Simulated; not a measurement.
**Molecular dynamics of K3Pt2O4**

input.yaml

```yaml
accuracy: low
crystal:
  lattice:
    - [3.10575, -4.6763, 0.0]
    - [3.10575, 4.6763, 0.0]
    - [0.0, 0.0, 11.6251]
  atoms:
    - { symbol: K, position: [0.63258672, 0.32889283, 0.12789738] }
    - { symbol: K, position: [0.32876167, 0.6506486, 0.5761341] }
    - { symbol: K, position: [0.33535483, 0.65348555, 0.93317434] }
    - { symbol: K, position: [0.6310695, 0.32360257, 0.426637] }
    - { symbol: K, position: [0.28757593, 0.64955261, 0.26639981] }
    - { symbol: K, position: [0.70482889, 0.34256994, 0.75949865] }
    - { symbol: Pt, position: [0.91403422, 0.0555526, 0.26022528] }
    - { symbol: Pt, position: [0.0841129, 0.96225741, 0.73041227] }
    - { symbol: Pt, position: [0.01062924, -0.01548177, -0.00124767] }
    - { symbol: Pt, position: [0.00649821, 0.01333037, 0.49345118] }
    - { symbol: O, position: [0.84403957, 0.72424611, 0.87525557] }
    - { symbol: O, position: [0.10797931, 0.30288026, 0.39376105] }
    - { symbol: O, position: [0.71971844, 0.82756639, 0.12013745] }
    - { symbol: O, position: [0.33457192, 0.1379019, 0.58909536] }
    - { symbol: O, position: [0.11021671, 0.27255058, 0.12744237] }
    - { symbol: O, position: [0.89891064, 0.70991536, 0.6032072] }
    - { symbol: O, position: [0.29165053, 0.10956932, 0.88697691] }
    - { symbol: O, position: [0.70173213, 0.84967608, 0.3940426] }
basis:
  ecutwfc: 420.0
kpoints:
  mp_grid: { grid: [2, 2, 1] }
hamiltonian:
  xc: pbe
  dispersion: d3bj
scf:
  occupations: { method: fermi_dirac, width: 0.05 }
  lower_state_search: "off"
md:
  timestep: 1.5
  n_steps: 220
  ensemble: nvt_langevin
  temperature: 1440.0
  initial_velocities: maxwell_boltzmann
  seed: 999589
  friction: 0.05
```

Command:

```bash
$ dft run input.yaml --threads 1 --pin off --max-ram 3072MiB --backend cpu --events-out ev --progress --plain --runs-dir out
```

It goes on from the last frame of an earlier run, with new velocities.

Output, in part (step lines):

```
md step     0: t =     0.00 fs  T =  1360.0 K  F+E_penalty+E_count = -63860.25966615 eV  E_kin = 3.164285 eV  (12 SCF iters)
[... lines left out ...]
```

The steps, from the saved trajectory:

```
time (fs)  T (K)  potential energy less start (eV)
      0.0   1360                             0.000
     10.5   2135                             0.530
     21.0   1433                             1.965
     31.5   1711                             1.562
     42.0   1468                             1.984
     52.5   2024                             1.991
     63.0   1913                             2.259
     73.5   1537                             2.139
     84.0   1363                             1.469
     94.5   1492                             1.236
    105.0   1726                             0.793
    115.5   1439                             0.328
    126.0   1047                             0.433
    136.5   1170                             0.674
    147.0   1704                             0.624
    157.5   1070                             0.155
    168.0   1441                             0.259
    178.5   1057                             1.308
    189.0   1340                             0.873
    199.5   1144                             1.047
    210.0   1412                             1.147
    220.5   1484                             1.193
    231.0   1907                             0.984
    241.5   1547                             1.075
    252.0   1145                             0.673
    262.5   1211                             0.310
    273.0   1663                             1.049
    283.5   1444                             2.025
    294.0   1499                             2.177
    304.5   1192                             1.795
    315.0   1533                             1.334
    325.5   1146                             1.001
```

All steps were run. A run of 0.33 ps of so small a system gives no equilibrium averages. Limits of this set-up: coarse k mesh, low accuracy level.

Mean squared displacements from the first frame to the last, about the centre of mass: K 0.34 Å², Pt 0.05 Å², O 0.18 Å².

Last frame:

```xyz
18
Lattice="3.1058 -4.6763 0.0000 3.1058 4.6763 0.0000 0.0000 0.0000 11.6251" Properties=species:S:1:pos:R:3
K 3.032 -1.696 0.694
K 3.183 1.769 6.510
K 2.939 1.349 9.985
K 3.301 -1.162 5.104
K 3.150 1.726 2.595
K 3.177 -2.254 8.565
Pt 3.198 -4.077 2.820
Pt 3.200 4.178 8.684
Pt 0.019 -0.213 -0.053
Pt 0.117 0.253 5.734
O 4.655 -0.824 10.177
O 1.413 0.791 4.264
O 4.873 0.602 1.238
O 1.422 -0.462 7.087
O 1.258 0.739 1.109
O 5.006 -0.709 7.076
O 1.214 -1.311 10.472
O 5.264 1.200 4.330
```

Run time: 33 min on 1 thread of Arm Neoverse V1 (shared host), peak memory 0.79 GiB.
